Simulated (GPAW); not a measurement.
Write an ASE script for GPAW 26.7.0 that does the following.

```yaml
Task: single point
Functional: PBE
Potentials_or_basis: GPAW PAW data sets (gpaw-data 1.2.1)
Cutoff: 600 eV
Basis: pw
k_mesh: 5 × 5 × 5
Occupations: fermi-dirac, width 0.05 eV
Spin: no spin polarisation
Maxiter: 120
Convergence: default
```

YCuF5:

```
Y Cu F
1.0
    -2.11615    3.47550    4.03327
     2.11615   -3.47550    4.03327
     2.11615    3.47550   -4.03327
Y Cu F
1 1 5
Direct
  0.50000 0.50000 0.00000
  0.00000 0.00000 0.00000
  0.50000 0.00000 0.50000
  0.77434 0.77434 0.00000
  0.22565 0.22565 0.00000
  0.18689 0.50000 0.68689
  0.81311 0.50000 0.31311
```

The cell comes from a database or a generator and needn't be the stable form of this composition.

One way to write it, as run:

run.py

```python
from ase import Atoms
from ase.dft.bandgap import bandgap
from ase.io import write
from ase.units import GPa
from gpaw import GPAW, PW

atoms = Atoms(['Y', 'Cu', 'F', 'F', 'F', 'F', 'F'],
              cell=[[-2.116147, 3.475502, 4.033275],
                    [2.116147, -3.475502, 4.033275],
                    [2.116147, 3.475502, -4.033275]],
              scaled_positions=[[0.5, 0.5, 0.0],
                                [0.0, 0.0, 0.0],
                                [0.5, 0.0, 0.5],
                                [0.774345, 0.774345, 0.0],
                                [0.225655, 0.225655, 0.0],
                                [0.18689, 0.5, 0.68689],
                                [0.81311, 0.5, 0.31311]],
              pbc=True)

calc = GPAW(mode=PW(600),
            xc='PBE',
            kpts={'size': (5, 5, 5), 'gamma': True},
            occupations={'name': 'fermi-dirac', 'width': 0.05},
            nbands=50,
            maxiter=120,
            txt='gpaw.txt')
atoms.calc = calc
energy = atoms.get_potential_energy()
forces = atoms.get_forces()
stress = atoms.get_stress()
calc.write('gs.gpw')
write('result.traj', atoms)
print(f'Energy: {energy:.6f} eV')
print('Forces (eV/A):')
print(forces.round(4))
print('Stress (GPa):', (stress / GPa).round(3))
print('Fermi level:', round(calc.get_fermi_level(), 4), 'eV')
print(f'Gap: {bandgap(calc)[0]:.4f} eV, direct: {bandgap(calc, direct=True)[0]:.4f} eV')
```

Potentials or basis: GPAW PAW data sets (gpaw-data 1.2.1), pw.

Command:

```sh
$ OMP_NUM_THREADS=1 python run.py
```

Results of the run:

| Property | Result |
| --- | --- |
| Pressure | -0.5 GPa |
| Largest force | 0.313 eV/Å |
| Band gap on the k mesh | none (metal or under the smearing width) |

Caveat: with this Cu data set, volumes or pressures lay over 1.5 % or 2 GPa off other programs in two to four cells of ten; the cutoff is short for stress and forces, so pressures can be off by a GPa or more; an odd number of electrons without spin polarisation forces a metal; a magnetic or distorted state may lie lower; the run has no spin polarisation; semilocal functionals often make such compounds metallic where correlation or magnetic order opens a gap, which also shifts bond lengths.

Run time: 3 min on 1 thread of Arm Neoverse V1, with other jobs on the host, peak memory 0.32 GiB.
